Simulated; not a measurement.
**The antimony atom (quartet): density functionals in def2-QZVPP**

What do functionals of several rungs give for the antimony atom (quartet)?

The runs use an electronic-structure code, Gaussian basis; def2-QZVPP, all electrons in the functionals, frozen cores in the correlation of double hybrids and RPA.

The runs, in order: SPW92, PBE, BLYP, revPBE, r2SCAN, B97M-V, PBE0, B3LYP, r2SCANh, r2SCAN0, BHLYP, CAM-B3LYP, wB97X-V, wB97M-V, HSE06, B2PLYP, PBE-QIDH.

## (1) The atom

A free atom, in its lowest state of this spin that the program finds. No spin-orbit coupling is included. Elements past krypton take def2 core potentials.

1 atom, charge 0, spin multiplicity 4.

No dispersion term is added; B97M-V, wB97X-V, wB97M-V hold VV10 nonlocal correlation. B3LYP takes the VWN-RPA correlation. HSE06 is the plane-wave form.

## (2) SPW92 (unrestricted)

in.yaml reads:

```yaml
crystal:
  periodic: [false, false, false]
  atoms:
    - {symbol: Sb, position_ang: [0.000000, 0.000000, 0.000000]}
basis:
  gaussian: {orbitals: "def2-QZVPP.json"}
magnetization: {spin_polarized: true, initial_magnetization: 3}
hamiltonian: {xc: {name: SPW92}}
```

Command:

```console
$ dft run in.yaml --threads 1 --pin off --events-out ev --progress --plain --max-ram 2611MiB
```

The log of the run:

```text
Functional definition: SPW92
  name "SPW92"
  cite "Dirac, Proc. Camb. Phil. Soc. 26, 376 (1930) doi:10.1017/S0305004100016108"
  cite "Slater, Phys. Rev. 81, 385 (1951) doi:10.1103/PhysRev.81.385"
  cite "Perdew & Wang, Phys. Rev. B 45, 13244 (1992) doi:10.1103/PhysRevB.45.13244"
  exchange = slater_x
  correlation = pw_c
417 factors; their error is unknown
mean field evaluation 1: about -6526.0408 eV, gradient 4.0e0 eV
mean field evaluation 2: about -6526.1156 eV, gradient 1.4e0 eV
mean field evaluation 4: about -6526.1273 eV, gradient 4.2e-2 eV
mean field evaluation 8: about -6526.1257 eV, gradient 6.1e-5 eV
mean field -6526.12567290 eV, -239.8306949121 hartree, gradient 6.1e-5 eV, S^2 3.750589; 0 other end points of the search recorded, 0 dependent functions left out
reference -6526.12569737 eV, -239.8306958115 hartree; 13, 10 occupied and 69, 72 virtual orbitals, 417 factors
Total energy: -6526.12569737 eV, -239.8306958115 hartree
```

Run time: 0.64 s. Hardware: 1 thread of Intel Xeon, shared host.

From the report: ⟨S²⟩ of the determinant 3.751 (pure quartet: 3.75).

## (3) PBE (unrestricted)

in.yaml: that of step 2 with these lines changed.

```diff
@@ -7,2 +7,3 @@
 magnetization: {spin_polarized: true, initial_magnetization: 3}
-hamiltonian: {xc: {name: SPW92}}
+hamiltonian: {xc: {name: PBE}}
+output: {orbitals: {seedname: orbitals}}
```

The command is unchanged.

The log of the run:

```text
Functional definition: PBE
  name "PBE"
  cite "Perdew, Burke & Ernzerhof, Phys. Rev. Lett. 77, 3865 (1996) doi:10.1103/PhysRevLett.77.3865"
  parent pbe
  parameter kappa = 0.804
  parameter beta = 0.06672455060314922
  exchange = pbe_x(kappa = kappa, mu = beta*pi^2/3)
  correlation = pbe_c(beta = beta)
417 factors; their error is unknown
mean field evaluation 1: about -6536.3273 eV, gradient 2.8e0 eV
mean field evaluation 2: about -6536.3788 eV, gradient 2.2e0 eV
mean field evaluation 4: about -6536.4027 eV, gradient 2.0e-2 eV
mean field evaluation 8: about -6536.4010 eV, gradient 5.0e-5 eV
mean field -6536.40104225 eV, -240.2083077709 hartree, gradient 5.0e-5 eV, S^2 3.750880; 0 other end points of the search recorded, 0 dependent functions left out
reference -6536.40107400 eV, -240.2083089376 hartree; 13, 10 occupied and 69, 72 virtual orbitals, 417 factors
Total energy: -6536.40107400 eV, -240.2083089376 hartree
```

Run time: 1 s. Hardware: 1 thread of Intel Xeon, shared host.

From the report: ⟨S²⟩ of the determinant 3.751 (pure quartet: 3.75).

## (4) BLYP (unrestricted)

in.yaml: that of step 3 with these lines changed.

```diff
@@ -7,3 +7,2 @@
 magnetization: {spin_polarized: true, initial_magnetization: 3}
-hamiltonian: {xc: {name: PBE}}
-output: {orbitals: {seedname: orbitals}}
+hamiltonian: {xc: {name: BLYP}}
```

Launched as before.

The log of the run:

```text
Functional definition: BLYP
  name "BLYP"
  cite "Becke, Phys. Rev. A 38, 3098 (1988) doi:10.1103/PhysRevA.38.3098"
  cite "Lee, Yang & Parr, Phys. Rev. B 37, 785 (1988) doi:10.1103/PhysRevB.37.785"
  parameter beta = 0.0042
  parameter a = 0.04918
  parameter b = 0.132
  parameter c = 0.2533
  parameter d = 0.349
  exchange = b88_x(beta = beta)
  correlation = lyp_c(a = a, b = b, c = c, d = d)
417 factors; their error is unknown
mean field evaluation 1: about -6535.1195 eV, gradient 3.0e0 eV
mean field evaluation 2: about -6535.1772 eV, gradient 2.5e0 eV
mean field evaluation 4: about -6535.2102 eV, gradient 1.5e-2 eV
mean field evaluation 8: about -6535.2086 eV, gradient 6.6e-5 eV
mean field -6535.20857564 eV, -240.1644854314 hartree, gradient 6.5e-5 eV, S^2 3.750523; 0 other end points of the search recorded, 0 dependent functions left out
reference -6535.20877542 eV, -240.1644927733 hartree; 13, 10 occupied and 69, 72 virtual orbitals, 417 factors
Total energy: -6535.20877542 eV, -240.1644927733 hartree
```

Wall time 1.1 s (1 thread of Intel Xeon, shared host).

From the report: ⟨S²⟩ of the determinant 3.751 (pure quartet: 3.75).

## (5) revPBE (unrestricted)

in.yaml: that of step 4 with these lines changed.

```diff
@@ -7,2 +7,2 @@
 magnetization: {spin_polarized: true, initial_magnetization: 3}
-hamiltonian: {xc: {name: BLYP}}
+hamiltonian: {xc: {name: revPBE}}
```

Launched as before.

The log of the run:

```text
Functional definition: revPBE
  name "revPBE"
  cite "Zhang & Yang, Phys. Rev. Lett. 80, 890 (1998) doi:10.1103/PhysRevLett.80.890"
  cite "Perdew, Burke & Ernzerhof, Phys. Rev. Lett. 77, 3865 (1996) doi:10.1103/PhysRevLett.77.3865"
  parameter kappa = 1.245
  parameter beta = 0.06672455060314922
  exchange = pbe_x(kappa = kappa, mu = beta*pi^2/3)
  correlation = pbe_c(beta = beta)
417 factors; their error is unknown
mean field evaluation 1: about -6537.8663 eV, gradient 2.8e0 eV
mean field evaluation 2: about -6537.9146 eV, gradient 2.6e0 eV
mean field evaluation 4: about -6537.9423 eV, gradient 2.8e-2 eV
mean field evaluation 8: about -6537.9407 eV, gradient 5.2e-5 eV
mean field -6537.94069134 eV, -240.2648888312 hartree, gradient 5.2e-5 eV, S^2 3.751089; 0 other end points of the search recorded, 0 dependent functions left out
reference -6537.94073103 eV, -240.2648902899 hartree; 13, 10 occupied and 69, 72 virtual orbitals, 417 factors
Total energy: -6537.94073103 eV, -240.2648902899 hartree
```

Run time: 0.97 s. Hardware: 1 thread of Intel Xeon, shared host.

From the report: ⟨S²⟩ of the determinant 3.751 (pure quartet: 3.75).

## (6) r2SCAN (unrestricted)

in.yaml: that of step 5 with these lines changed.

```diff
@@ -7,2 +7,2 @@
 magnetization: {spin_polarized: true, initial_magnetization: 3}
-hamiltonian: {xc: {name: revPBE}}
+hamiltonian: {xc: {name: r2SCAN}}
```

Launched as before.

The log of the run:

```text
Functional definition: r2SCAN
  name "r2SCAN"
  cite "Furness, Kaplan, Ning, Perdew & Sun, J. Phys. Chem. Lett. 11, 8208 (2020) doi:10.1021/acs.jpclett.0c02405"
  cite "Furness, Kaplan, Ning, Perdew & Sun, J. Phys. Chem. Lett. 11, 9248 (2020) doi:10.1021/acs.jpclett.0c03077"
  parent r2scan
  parameter k0 = 0.174
  parameter k1 = 0.065
  parameter a1 = 4.9479
  exchange = r2scan_x(k0 = k0, k1 = k1, a1 = a1)
  correlation = r2scan_c
417 factors; their error is unknown
mean field evaluation 1: about -6539.1283 eV, gradient 3.3e0 eV
mean field evaluation 2: about -6539.1810 eV, gradient 2.9e0 eV
mean field evaluation 4: about -6539.2047 eV, gradient 6.8e-2 eV
mean field evaluation 8: about -6539.2044 eV, gradient 1.5e-3 eV
mean field -6539.20443250 eV, -240.3113304623 hartree, gradient 3.8e-5 eV, S^2 3.751755; 0 other end points of the search recorded, 0 dependent functions left out
reference -6539.20444678 eV, -240.3113309872 hartree; 13, 10 occupied and 69, 72 virtual orbitals, 417 factors
Total energy: -6539.20444678 eV, -240.3113309872 hartree
```

Run time: 2 s. Hardware: 1 thread of Intel Xeon, shared host.

From the report: ⟨S²⟩ of the determinant 3.752 (pure quartet: 3.75).

## (7) B97M-V (unrestricted)

in.yaml: that of step 6 with these lines changed.

```diff
@@ -7,2 +7,2 @@
 magnetization: {spin_polarized: true, initial_magnetization: 3}
-hamiltonian: {xc: {name: r2SCAN}}
+hamiltonian: {xc: {name: B97M-V}}
```

The command is unchanged.

The log of the run:

```text
Functional definition: B97M-V
  name "B97M-V"
  cite "Mardirossian & Head-Gordon, J. Chem. Phys. 142, 074111 (2015) doi:10.1063/1.4907719"
  cite "Becke, J. Chem. Phys. 107, 8554 (1997) doi:10.1063/1.475007"
  cite "Vydrov & Van Voorhis, J. Chem. Phys. 133, 244103 (2010) doi:10.1063/1.3521275"
  # Of w^i u^j: cxij and so on, Table III.
  parameter cx00 = 1.000
  parameter cx01 = 1.308
  parameter cx02 = 1.901
  parameter cx10 = 0.416
  parameter cx11 = 3.070
  parameter css00 = 1.000
  parameter css02 = -1.855
  parameter css10 = -5.668
  parameter css32 = -20.497
  parameter css42 = -20.364
  parameter cos00 = 1.000
  parameter cos01 = 1.573
  parameter cos03 = -6.298
  parameter cos10 = 2.535
  parameter cos32 = -6.427
  parameter b = 6.0
  parameter c = 0.01
  gx(w, u) = cx00 + cx01*u + cx02*u^2 + (cx10 + cx11*u)*w
  gss(w, u) = css00 + css02*u^2 + css10*w + (css32*w^3 + css42*w^4)*u^2
  gos(w, u) = cos00 + cos01*u + cos03*u^3 + cos10*w + cos32*w^3*u^2
  exchange = spin_sum(e_x_unif_s*gx(b97_w, b97_u_x))
  correlation = spin_sum(e_c_pw_mod_same_spin*gss(b97_w, b97_u_same))
      + integral(e_c_pw_mod_opposite_spin*gos(b97_w_opposite, b97_u_opposite)) + vv10(b, c)
417 factors; their error is unknown
mean field evaluation 1: about -6536.2568 eV, gradient 3.6e0 eV
mean field evaluation 2: about -6536.3030 eV, gradient 3.5e0 eV
mean field evaluation 4: about -6536.3447 eV, gradient 5.5e-2 eV
mean field evaluation 8: about -6536.3436 eV, gradient 1.3e-4 eV
mean field -6536.34360492 eV, -240.2061969880 hartree, gradient 1.0e-5 eV, S^2 3.752061; 0 other end points of the search recorded, 0 dependent functions left out
reference -6536.34364820 eV, -240.2061985787 hartree; 13, 10 occupied and 69, 72 virtual orbitals, 417 factors
Total energy: -6536.34364820 eV, -240.2061985787 hartree
```

Wall time 2.6 s (1 thread of Intel Xeon, shared host).

From the report: ⟨S²⟩ of the determinant 3.752 (pure quartet: 3.75).

## (8) PBE0 (unrestricted)

in.yaml: that of step 7 with these lines changed.

```diff
@@ -7,2 +7,3 @@
 magnetization: {spin_polarized: true, initial_magnetization: 3}
-hamiltonian: {xc: {name: B97M-V}}
+hamiltonian: {xc: {name: PBE0}}
+output: {orbitals: {seedname: orbitals}}
```

Same command.

The log of the run:

```text
Functional definition: PBE0
  name "PBE0"
  cite "Adamo & Barone, J. Chem. Phys. 110, 6158 (1999) doi:10.1063/1.478522"
  cite "Perdew, Burke & Ernzerhof, Phys. Rev. Lett. 77, 3865 (1996) doi:10.1103/PhysRevLett.77.3865"
  parent pbe
  parameter a = 0.25
  parameter kappa = 0.804
  parameter beta = 0.06672455060314922
  exchange = (1 - a)*pbe_x(kappa = kappa, mu = beta*pi^2/3) + a*exact_x
  correlation = pbe_c(beta = beta)
446 factors; their error is unknown
mean field evaluation 1: about -6536.7281 eV, gradient 2.4e0 eV
mean field evaluation 2: about -6536.7614 eV, gradient 1.7e0 eV
mean field evaluation 4: about -6536.7692 eV, gradient 3.6e-2 eV
mean field evaluation 8: about -6536.8170 eV, gradient 2.3e-4 eV
mean field -6536.81702828 eV, -240.2235949757 hartree, gradient 1.1e-5 eV, S^2 3.751116; 0 other end points of the search recorded, 0 dependent functions left out
reference -6536.81705252 eV, -240.2235958663 hartree; 13, 10 occupied and 69, 72 virtual orbitals, 446 factors
Total energy: -6536.81705252 eV, -240.2235958663 hartree
```

Run time: 1.2 s. Hardware: 1 thread of Intel Xeon, shared host.

From the report: ⟨S²⟩ of the determinant 3.751 (pure quartet: 3.75).

## (9) B3LYP (unrestricted)

in.yaml: that of step 8 with these lines changed.

```diff
@@ -7,3 +7,2 @@
 magnetization: {spin_polarized: true, initial_magnetization: 3}
-hamiltonian: {xc: {name: PBE0}}
-output: {orbitals: {seedname: orbitals}}
+hamiltonian: {xc: {name: B3LYP}}
```

Launched as before.

The log of the run:

```text
Functional definition: B3LYP
  name "B3LYP"
  cite "Stephens, Devlin, Chabalowski & Frisch, J. Phys. Chem. 98, 11623 (1994) doi:10.1021/j100096a001"
  cite "Becke, Phys. Rev. A 38, 3098 (1988) doi:10.1103/PhysRevA.38.3098"
  cite "Lee, Yang & Parr, Phys. Rev. B 37, 785 (1988) doi:10.1103/PhysRevB.37.785"
  cite "Vosko, Wilk & Nusair, Can. J. Phys. 58, 1200 (1980) doi:10.1139/p80-159"
  parameter a0 = 0.2
  parameter ax = 0.72
  parameter ac = 0.81
  exchange = (1 - a0 - ax)*slater_x + ax*b88_x + a0*exact_x
  correlation = (1 - ac)*vwn_rpa_c + ac*lyp_c
446 factors; their error is unknown
mean field evaluation 1: about -6538.6615 eV, gradient 2.5e0 eV
mean field evaluation 2: about -6538.7011 eV, gradient 1.9e0 eV
mean field evaluation 4: about -6538.7128 eV, gradient 2.8e-2 eV
mean field evaluation 8: about -6538.7509 eV, gradient 1.4e-4 eV
mean field -6538.75091622 eV, -240.2946640466 hartree, gradient 9.1e-6 eV, S^2 3.750651; 0 other end points of the search recorded, 0 dependent functions left out
reference -6538.75106911 eV, -240.2946696650 hartree; 13, 10 occupied and 69, 72 virtual orbitals, 446 factors
Total energy: -6538.75106911 eV, -240.2946696650 hartree
```

Wall time 1.2 s (1 thread of Intel Xeon, shared host).

From the report: ⟨S²⟩ of the determinant 3.751 (pure quartet: 3.75).

## (10) r2SCANh (unrestricted)

in.yaml: that of step 9 with these lines changed.

```diff
@@ -7,2 +7,2 @@
 magnetization: {spin_polarized: true, initial_magnetization: 3}
-hamiltonian: {xc: {name: B3LYP}}
+hamiltonian: {xc: {name: r2SCANh}}
```

Same command.

The log of the run:

```text
Functional definition: r2SCANh
  name "r2SCANh"
  cite "Bursch, Neugebauer, Ehlert & Grimme, J. Chem. Phys. 156, 134105 (2022) doi:10.1063/5.0086040"
  cite "Furness, Kaplan, Ning, Perdew & Sun, J. Phys. Chem. Lett. 11, 8208 (2020) doi:10.1021/acs.jpclett.0c02405"
  cite "Furness, Kaplan, Ning, Perdew & Sun, J. Phys. Chem. Lett. 11, 9248 (2020) doi:10.1021/acs.jpclett.0c03077"
  parent r2scan
  parameter a = 0.1
  parameter k0 = 0.174
  parameter k1 = 0.065
  parameter a1 = 4.9479
  exchange = (1 - a)*r2scan_x(k0 = k0, k1 = k1, a1 = a1) + a*exact_x
  correlation = r2scan_c
422 factors; their error is unknown
mean field evaluation 1: about -6538.8289 eV, gradient 3.1e0 eV
mean field evaluation 2: about -6538.8764 eV, gradient 2.6e0 eV
mean field evaluation 4: about -6538.8938 eV, gradient 6.9e-2 eV
mean field evaluation 8: about -6538.9130 eV, gradient 1.4e-3 eV
mean field -6538.91303964 eV, -240.3006219724 hartree, gradient 6.0e-5 eV, S^2 3.751714; 0 other end points of the search recorded, 0 dependent functions left out
reference -6538.91305269 eV, -240.3006224518 hartree; 13, 10 occupied and 69, 72 virtual orbitals, 422 factors
Total energy: -6538.91305269 eV, -240.3006224518 hartree
```

Run time: 1.9 s. Hardware: 1 thread of Intel Xeon, shared host.

From the report: ⟨S²⟩ of the determinant 3.752 (pure quartet: 3.75).

## (11) r2SCAN0 (unrestricted)

in.yaml: that of step 10 with these lines changed.

```diff
@@ -7,2 +7,2 @@
 magnetization: {spin_polarized: true, initial_magnetization: 3}
-hamiltonian: {xc: {name: r2SCANh}}
+hamiltonian: {xc: {name: r2SCAN0}}
```

Same command.

The log of the run:

```text
Functional definition: r2SCAN0
  name "r2SCAN0"
  cite "Bursch, Neugebauer, Ehlert & Grimme, J. Chem. Phys. 156, 134105 (2022) doi:10.1063/5.0086040"
  cite "Furness, Kaplan, Ning, Perdew & Sun, J. Phys. Chem. Lett. 11, 8208 (2020) doi:10.1021/acs.jpclett.0c02405"
  cite "Furness, Kaplan, Ning, Perdew & Sun, J. Phys. Chem. Lett. 11, 9248 (2020) doi:10.1021/acs.jpclett.0c03077"
  parent r2scan
  parameter a = 0.25
  parameter k0 = 0.174
  parameter k1 = 0.065
  parameter a1 = 4.9479
  exchange = (1 - a)*r2scan_x(k0 = k0, k1 = k1, a1 = a1) + a*exact_x
  correlation = r2scan_c
446 factors; their error is unknown
mean field evaluation 1: about -6538.3777 eV, gradient 3.0e0 eV
mean field evaluation 2: about -6538.4215 eV, gradient 2.1e0 eV
mean field evaluation 4: about -6538.4328 eV, gradient 6.8e-2 eV
mean field evaluation 8: about -6538.4817 eV, gradient 1.2e-3 eV
mean field -6538.48167486 eV, -240.2847696089 hartree, gradient 7.6e-5 eV, S^2 3.751659; 0 other end points of the search recorded, 0 dependent functions left out
reference -6538.48168602 eV, -240.2847700190 hartree; 13, 10 occupied and 69, 72 virtual orbitals, 446 factors
Total energy: -6538.48168602 eV, -240.2847700190 hartree
```

Wall time 2 s (1 thread of Intel Xeon, shared host).

From the report: ⟨S²⟩ of the determinant 3.752 (pure quartet: 3.75).

## (12) BHLYP (unrestricted)

in.yaml: that of step 11 with these lines changed.

```diff
@@ -7,2 +7,2 @@
 magnetization: {spin_polarized: true, initial_magnetization: 3}
-hamiltonian: {xc: {name: r2SCAN0}}
+hamiltonian: {xc: {name: BHLYP}}
```

Launched as before.

The log of the run:

```text
Functional definition: BHLYP
  name "BHLYP"
  cite "Becke, J. Chem. Phys. 98, 1372 (1993) doi:10.1063/1.464304"
  cite "Becke, Phys. Rev. A 38, 3098 (1988) doi:10.1103/PhysRevA.38.3098"
  cite "Lee, Yang & Parr, Phys. Rev. B 37, 785 (1988) doi:10.1103/PhysRevB.37.785"
  parameter a = 0.5
  exchange = (1 - a)*b88_x + a*exact_x
  correlation = lyp_c
509 factors; their error is unknown
mean field evaluation 1: about -6534.8131 eV, gradient 2.5e0 eV
mean field evaluation 2: about -6534.8484 eV, gradient 1.5e0 eV
mean field evaluation 4: about -6534.8534 eV, gradient 3.9e-2 eV
mean field evaluation 8: about -6534.9509 eV, gradient 4.1e-4 eV
mean field -6534.95086716 eV, -240.1550148194 hartree, gradient 3.3e-5 eV, S^2 3.750839; 0 other end points of the search recorded, 0 dependent functions left out
reference -6534.95096992 eV, -240.1550185956 hartree; 13, 10 occupied and 69, 72 virtual orbitals, 509 factors
Total energy: -6534.95096992 eV, -240.1550185956 hartree
```

Run time: 1.2 s. Hardware: 1 thread of Intel Xeon, shared host.

From the report: ⟨S²⟩ of the determinant 3.751 (pure quartet: 3.75).

## (13) CAM-B3LYP (unrestricted)

in.yaml: that of step 12 with these lines changed.

```diff
@@ -7,2 +7,2 @@
 magnetization: {spin_polarized: true, initial_magnetization: 3}
-hamiltonian: {xc: {name: BHLYP}}
+hamiltonian: {xc: {name: CAM-B3LYP}}
```

Launched as before.

The log of the run:

```text
Functional definition: CAM-B3LYP
  name "CAM-B3LYP"
  cite "Yanai, Tew & Handy, Chem. Phys. Lett. 393, 51 (2004) doi:10.1016/j.cplett.2004.06.011"
  cite "Iikura, Tsuneda, Yanai & Hirao, J. Chem. Phys. 115, 3540 (2001) doi:10.1063/1.1383587"
  cite "Becke, Phys. Rev. A 38, 3098 (1988) doi:10.1103/PhysRevA.38.3098"
  cite "Lee, Yang & Parr, Phys. Rev. B 37, 785 (1988) doi:10.1103/PhysRevB.37.785"
  cite "Vosko, Wilk & Nusair, Can. J. Phys. 58, 1200 (1980) doi:10.1139/p80-159"
  parameter alpha = 0.19
  parameter beta = 0.46
  parameter omega = 0.33/bohr
  parameter ac = 0.81
  # Exact exchange under (alpha + beta erf(omega r))/r, Becke's under what is left of 1/r.
  exchange = (1 - alpha - beta)*b88_x + beta*b88_x_sr(omega) + alpha*exact_x + beta*exact_x_lr(omega)
  correlation = (1 - ac)*vwn5_c + ac*lyp_c
446 factors; their error is unknown
100 factors; integrals over basis functions are off by at most 1.6e-4 eV
mean field evaluation 1: about -6536.1908 eV, gradient 1.9e0 eV
mean field evaluation 2: about -6536.2152 eV, gradient 8.5e-1 eV
mean field evaluation 4: about -6536.2172 eV, gradient 3.2e-2 eV
mean field evaluation 8: about -6536.2533 eV, gradient 3.1e-4 eV
mean field -6536.25328599 eV, -240.2028778287 hartree, gradient 3.4e-5 eV, S^2 3.750924; 0 other end points of the search recorded, 0 dependent functions left out
reference -6536.25335911 eV, -240.2028805157 hartree; 13, 10 occupied and 69, 72 virtual orbitals, 446 factors
Total energy: -6536.25335911 eV, -240.2028805157 hartree
```

It took 1.3 s on 1 thread of Intel Xeon, shared host.

From the report: ⟨S²⟩ of the determinant 3.751 (pure quartet: 3.75).

## (14) wB97X-V (unrestricted)

in.yaml: that of step 13 with these lines changed.

```diff
@@ -7,2 +7,2 @@
 magnetization: {spin_polarized: true, initial_magnetization: 3}
-hamiltonian: {xc: {name: CAM-B3LYP}}
+hamiltonian: {xc: {name: wB97X-V}}
```

Same command.

The log of the run:

```text
Functional definition: wB97X-V
  name "wB97X-V"
  cite "Mardirossian & Head-Gordon, Phys. Chem. Chem. Phys. 16, 9904 (2014) doi:10.1039/C3CP54374A"
  cite "Becke, J. Chem. Phys. 107, 8554 (1997) doi:10.1063/1.475007"
  cite "Vydrov & Van Voorhis, J. Chem. Phys. 133, 244103 (2010) doi:10.1063/1.3521275"
  parameter omega = 0.3/bohr
  parameter cx = 0.167
  parameter cx1 = 0.603
  parameter cx2 = 1.194
  parameter css0 = 0.556
  parameter css1 = -0.257
  parameter cos0 = 1.219
  parameter cos1 = -1.850
  parameter b = 6.0
  parameter c = 0.01
  exchange = spin_sum(e_x_unif_sr(omega)*poly(b97_u_x, 1 - cx, cx1, cx2)) + cx*exact_x_sr(omega) + exact_x_lr(omega)
  correlation = spin_sum(e_c_pw_same_spin*poly(b97_u_same, css0, css1))
      + integral(e_c_pw_opposite_spin*poly(b97_u_opposite, cos0, cos1)) + vv10(b, c)
446 factors; their error is unknown
82 factors; integrals over basis functions are off by at most 6.3e-4 eV
mean field evaluation 1: about -6535.7287 eV, gradient 2.0e0 eV
mean field evaluation 2: about -6535.7642 eV, gradient 7.5e-1 eV
mean field evaluation 4: about -6535.7673 eV, gradient 3.2e-2 eV
mean field evaluation 8: about -6535.7988 eV, gradient 1.1e-3 eV
mean field -6535.79878825 eV, -240.1861753448 hartree, gradient 1.8e-5 eV, S^2 3.751191; 0 other end points of the search recorded, 0 dependent functions left out
reference -6535.79879020 eV, -240.1861754161 hartree; 13, 10 occupied and 69, 72 virtual orbitals, 446 factors
Total energy: -6535.79879020 eV, -240.1861754161 hartree
```

It took 2.9 s on 1 thread of Intel Xeon, shared host.

From the report: ⟨S²⟩ of the determinant 3.751 (pure quartet: 3.75).

(Part 1 of 2 ends here.)
